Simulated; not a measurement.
# C3H10O3STi: a spread of methods and bases, part 2 of 2

Gaussian basis; the settings change from run to run. The steps go on from the part before.

## 8. RPBE/def2-TZVP

Options: atoms shaken by 0.03 Å, a point charge of 2.00 e beside it, D3(BJ) with three-body dispersion, the search for lower states set to off.

in.yaml

```yaml
crystal:
  periodic: [false, false, false]
  atoms:
    - {symbol: C, position_ang: [-1.478823, -1.278289, 1.627125]}
    - {symbol: O, position_ang: [-0.418180, -0.482371, 1.357713]}
    - {symbol: Ti, position_ang: [0.588762, 0.428949, 0.171822]}
    - {symbol: O, position_ang: [2.215562, 0.762577, 0.731984]}
    - {symbol: O, position_ang: [-0.304333, 1.889557, -0.426743]}
    - {symbol: C, position_ang: [-1.195320, 2.891248, -0.814774]}
    - {symbol: S, position_ang: [0.568494, -0.844758, -1.819575]}
    - {symbol: C, position_ang: [1.621717, -2.277617, -1.068179]}
    - {symbol: H, position_ang: [-2.298945, -0.583398, 1.995042]}
    - {symbol: H, position_ang: [-1.875493, -1.835429, 0.760350]}
    - {symbol: H, position_ang: [-1.257755, -1.936992, 2.475400]}
    - {symbol: H, position_ang: [2.849419, 1.331957, 0.385562]}
    - {symbol: H, position_ang: [-2.179271, 2.799694, -0.202447]}
    - {symbol: H, position_ang: [-1.506464, 2.875969, -1.788690]}
    - {symbol: H, position_ang: [-0.768526, 3.866349, -0.534785]}
    - {symbol: H, position_ang: [1.707810, -2.959812, -1.859234]}
    - {symbol: H, position_ang: [0.949896, -2.765827, -0.344497]}
    - {symbol: H, position_ang: [2.526980, -1.931634, -0.740533]}
basis:
  gaussian: {orbitals: def2-TZVP, point_charges: [{charge: 2.00, position_ang: [6.821, 0.755, -0.574]}]}
hamiltonian: {xc: {name: RPBE}, dispersion: d3bjatm}
scf: {lower_state_search: off}
output: {forces: true}
```

Run with:

```
$ dft run in.yaml --threads 4 --pin off --events-out ev --progress --plain --max-ram 66560MiB --backend cpu
```

What it wrote:

```text
Functional definition: RPBE
  name "RPBE"
  cite "Hammer, Hansen & Nørskov, Phys. Rev. B 59, 7413 (1999) doi:10.1103/PhysRevB.59.7413"
  cite "Perdew, Burke & Ernzerhof, Phys. Rev. Lett. 77, 3865 (1996) doi:10.1103/PhysRevLett.77.3865"
  parameter kappa = 0.804
  parameter beta = 0.06672455060314922
  exchange = rpbe_x(kappa = kappa, mu = beta*pi^2/3)
  correlation = pbe_c(beta = beta)
these checks for a lower state are left out or cut short: stability, starts, cluster_reference, orbital_swaps, neighbouring_geometries, increment
2107 factors; their error is unknown
mean field evaluation 1: about -43343.8625 eV, gradient 1.2e2 eV
mean field evaluation 2: about -43045.5936 eV, gradient 4.1e2 eV
mean field evaluation 4: about -43313.2453 eV, gradient 2.0e2 eV
mean field evaluation 8: about -43365.7680 eV, gradient 6.3e1 eV
mean field evaluation 16: about -43372.3941 eV, gradient 1.4e-6 eV
mean field -43372.39405178 eV, -1593.9060825384 hartree, gradient 1.4e-6 eV, S^2 0.000000; 0 other end points of the search recorded, 0 dependent functions left out
the calculation of the forces begins
reference -43372.39411460 eV, -1593.9060848470 hartree; 45, 45 occupied and 283, 283 virtual orbitals, 2107 factors
Total energy: -43374.71562478 eV, -1593.9913987725 hartree
Atom 0 at    -1.478823    -1.278289     1.627125 Å, force    -2.568582     0.301651     1.098271 eV/Å
Atom 1 at    -0.418180    -0.482371     1.357713 Å, force     2.605586     0.973704    -0.932788 eV/Å
Atom 2 at     0.588762     0.428949     0.171822 Å, force    -4.869782    -0.191038    -1.911714 eV/Å
Atom 3 at     2.215562     0.762577     0.731984 Å, force     1.837571    -1.350648     2.065260 eV/Å
Atom 4 at    -0.304333     1.889557    -0.426743 Å, force     1.030023    -1.111589    -0.082661 eV/Å
Atom 5 at    -1.195320     2.891248    -0.814774 Å, force    -1.162760     0.498789     4.387298 eV/Å
Atom 6 at     0.568494    -0.844758    -1.819575 Å, force     0.997422    -0.246866     1.003503 eV/Å
Atom 7 at     1.621717    -2.277617    -1.068179 Å, force    -4.113745     0.557338    -0.499436 eV/Å
Atom 8 at    -2.298945    -0.583398     1.995042 Å, force     0.233974    -0.759896    -0.298620 eV/Å
Atom 9 at    -1.875493    -1.835429     0.760350 Å, force     0.240445    -0.033471    -0.024042 eV/Å
Atom 10 at    -1.257755    -1.936992     2.475400 Å, force     0.073512    -0.379856    -0.012487 eV/Å
Atom 11 at     2.849419     1.331957     0.385562 Å, force     1.504905     1.986298    -0.972540 eV/Å
Atom 12 at    -2.179271     2.799694    -0.202447 Å, force     1.231977     0.051412    -0.621303 eV/Å
Atom 13 at    -1.506464     2.875969    -1.788690 Å, force    -0.336702    -0.348945    -3.107880 eV/Å
Atom 14 at    -0.768526     3.866349    -0.534785 Å, force     0.021276     0.122210    -0.235487 eV/Å
Atom 15 at     1.707810    -2.959812    -1.859234 Å, force     0.437884    -1.100252    -1.421193 eV/Å
Atom 16 at     0.949896    -2.765827    -0.344497 Å, force     0.568351     0.247582     0.335996 eV/Å
Atom 17 at     2.526980    -1.931634    -0.740533 Å, force     2.358752     0.863980     1.217776 eV/Å
Dipole moment:    -0.747819     0.116271     0.177013 e Å
Checks for a lower state left out: stability, starts, cluster_reference, orbital_swaps, neighbouring_geometries, increment
```

Run time: 9.1 s. Hardware: 4 threads, shared host; peak memory 0.62 GiB.

Largest force 5.235 eV/Å, dipole 3.73 D.

## 9. LC-wPBE/aug-pcseg-2

Options: atoms shaken by 0.03 Å.

in.yaml

```yaml
crystal:
  periodic: [false, false, false]
  atoms:
    - {symbol: C, position_ang: [-1.453171, -1.301928, 1.719498]}
    - {symbol: O, position_ang: [-0.383011, -0.516141, 1.343703]}
    - {symbol: Ti, position_ang: [0.504368, 0.481633, 0.135378]}
    - {symbol: O, position_ang: [2.241796, 0.723502, 0.720884]}
    - {symbol: O, position_ang: [-0.292475, 1.888564, -0.470851]}
    - {symbol: C, position_ang: [-1.231863, 2.907195, -0.806219]}
    - {symbol: S, position_ang: [0.595718, -0.847177, -1.772747]}
    - {symbol: C, position_ang: [1.571640, -2.336220, -1.083731]}
    - {symbol: H, position_ang: [-2.279778, -0.589913, 1.971829]}
    - {symbol: H, position_ang: [-1.825243, -1.810540, 0.793707]}
    - {symbol: H, position_ang: [-1.205962, -1.937047, 2.508244]}
    - {symbol: H, position_ang: [2.819799, 1.371603, 0.453694]}
    - {symbol: H, position_ang: [-2.109900, 2.764710, -0.196427]}
    - {symbol: H, position_ang: [-1.468730, 2.816383, -1.774898]}
    - {symbol: H, position_ang: [-0.764160, 3.916140, -0.517626]}
    - {symbol: H, position_ang: [1.713431, -2.971397, -1.927750]}
    - {symbol: H, position_ang: [0.999067, -2.770906, -0.336251]}
    - {symbol: H, position_ang: [2.534977, -1.924689, -0.697996]}
basis:
  gaussian: {orbitals: aug-pcseg-2}
hamiltonian: {xc: {name: LC-wPBE}}
output: {forces: true}
```

Run with:

```
$ dft run in.yaml --threads 4 --pin off --events-out ev --progress --plain --max-ram 66560MiB --backend cuda --devices 0, --max-vram 37GiB
```

What it wrote:

```text
Functional definition: LC-wPBE
  name "LC-wPBE"
  cite "Vydrov & Scuseria, J. Chem. Phys. 125, 234109 (2006) doi:10.1063/1.2409292"
  cite "Heyd & Scuseria, J. Chem. Phys. 120, 7274 (2004) doi:10.1063/1.1668634"
  cite "Ernzerhof & Perdew, J. Chem. Phys. 109, 3313 (1998) doi:10.1063/1.476928"
  cite "Perdew, Burke & Ernzerhof, Phys. Rev. Lett. 77, 3865 (1996) doi:10.1103/PhysRevLett.77.3865"
  parent pbe
  parameter omega = 0.4/bohr
  exchange = pbe_x_sr(omega) + exact_x_lr(omega)
  correlation = pbe_c
2626 factors; their error is unknown
1444 factors; integrals over basis functions are off by at most 3.9e-5 eV
mean field evaluation 1: about -43345.7099 eV, gradient 9.5e1 eV
mean field evaluation 2: about -43268.9570 eV, gradient 2.7e2 eV
mean field evaluation 4: about -43361.4647 eV, gradient 1.3e1 eV
mean field evaluation 8: about -43361.7737 eV, gradient 5.3e-1 eV
mean field evaluation 16: about -43361.6822 eV, gradient 1.8e-3 eV
mean field -43361.68224162 eV, -1593.5124307758 hartree, gradient 5.8e-5 eV, S^2 0.000000; 0 other end points of the search recorded, 0 dependent functions left out
the calculation of the forces begins
reference -43361.68224164 eV, -1593.5124307763 hartree; 45, 45 occupied and 592, 592 virtual orbitals, 2626 factors
Total energy: -43361.68224164 eV, -1593.5124307763 hartree
Atom 0 at    -1.453171    -1.301928     1.719498 Å, force    -2.015754     2.010892    -2.580256 eV/Å
Atom 1 at    -0.383011    -0.516141     1.343703 Å, force     1.359523     0.843734    -0.542525 eV/Å
Atom 2 at     0.504368     0.481633     0.135378 Å, force     0.922213    -1.553836     0.536923 eV/Å
Atom 3 at     2.241796     0.723502     0.720884 Å, force    -2.869067    -2.149326     0.659975 eV/Å
Atom 4 at    -0.292475     1.888564    -0.470851 Å, force    -0.763448     1.087530    -0.290782 eV/Å
Atom 5 at    -1.231863     2.907195    -0.806219 Å, force     2.350024     0.940615     4.517509 eV/Å
Atom 6 at     0.595718    -0.847177    -1.772747 Å, force     0.625013    -0.853327     0.803382 eV/Å
Atom 7 at     1.571640    -2.336220    -1.083731 Å, force     0.774182     3.307458    -1.137530 eV/Å
Atom 8 at    -2.279778    -0.589913     1.971829 Å, force     0.401249    -0.844668     0.357646 eV/Å
Atom 9 at    -1.825243    -1.810540     0.793707 Å, force     0.294141    -0.239912     0.960455 eV/Å
Atom 10 at    -1.205962    -1.937047     2.508244 Å, force     0.292684    -1.187993     1.267719 eV/Å
Atom 11 at     2.819799     1.371603     0.453694 Å, force     2.035005     2.192198    -0.898437 eV/Å
Atom 12 at    -2.109900     2.764710    -0.196427 Å, force    -0.400134     0.029750     0.182993 eV/Å
Atom 13 at    -1.468730     2.816383    -1.774898 Å, force    -0.768667    -0.017912    -3.738578 eV/Å
Atom 14 at    -0.764160     3.916140    -0.517626 Å, force    -0.773568    -1.403700    -0.765694 eV/Å
Atom 15 at     1.713431    -2.971397    -1.927750 Å, force     0.214647    -0.568619    -0.414027 eV/Å
Atom 16 at     0.999067    -2.770906    -0.336251 Å, force    -0.903288    -0.967799     1.379092 eV/Å
Atom 17 at     2.534977    -1.924689    -0.697996 Å, force    -0.774754    -0.625084    -0.297866 eV/Å
Dipole moment:    -0.353121     0.387526     0.192542 e Å
```

Wall time 16 s (1 × H100 (card shared with other runs) with 4 threads, shared host); peak host memory 1.4 GiB.

Largest force 5.178 eV/Å, dipole 2.68 D.

## 10. All runs side by side

```
              level  charge  multiplicity              geometry  functions  energy (eV)   time
r2SCAN50/def2-mTZVP       0             1               relaxed        214   -43363.052   21 s
      BHLYP/cc-pVTZ       0             1               relaxed        422   -43369.717  6.5 s
       wB97X/STO-3G       0             1               relaxed         67   -42891.810   15 s
     RPA/def2-TZVPD      -1             2               relaxed        415   -43329.409   27 s
     RPBE/def2-TZVP       0             1                shaken        328   -43372.652  9.5 s
 B2PLYP/aug-pcseg-2       0             1               relaxed        637   -43361.140   36 s
     RPBE/def2-TZVP       0             1  shaken, point charge        328   -43374.716  9.1 s
LC-wPBE/aug-pcseg-2       0             1                shaken        637   -43361.682   16 s
```

## 11. Results

What follows sums up all 2 parts.

| quantity | value |
| --- | --- |
| runs | 8 |
| quickest | BHLYP/cc-pVTZ, 6.5 s |
| slowest | B2PLYP/aug-pcseg-2, 36 s |
| spread of total energies, same state and geometry | 477.9 eV |
| dipole, same state and geometry | 1.76 to 1.81 D |

What this shows: Run time spans a factor of 5, from BHLYP/cc-pVTZ to B2PLYP/aug-pcseg-2. The jobs differ in tasks and options as well as level. Total energies at one charge and spin differ by 478 eV between levels, so only differences within one level mean anything. At the PBE0-D4/def2-TZVP geometry and in the same state, runs without warnings or point charges leave forces up to 0.52 eV/Å (BHLYP/cc-pVTZ), against 5.2 eV/Å where the atoms were moved.

Hardware used for the timed runs behind this: 4 threads (processor not recorded), plus one NVIDIA H100 GPU for 4 of the runs. Some GPUs were shared with other jobs. The program was a development build.
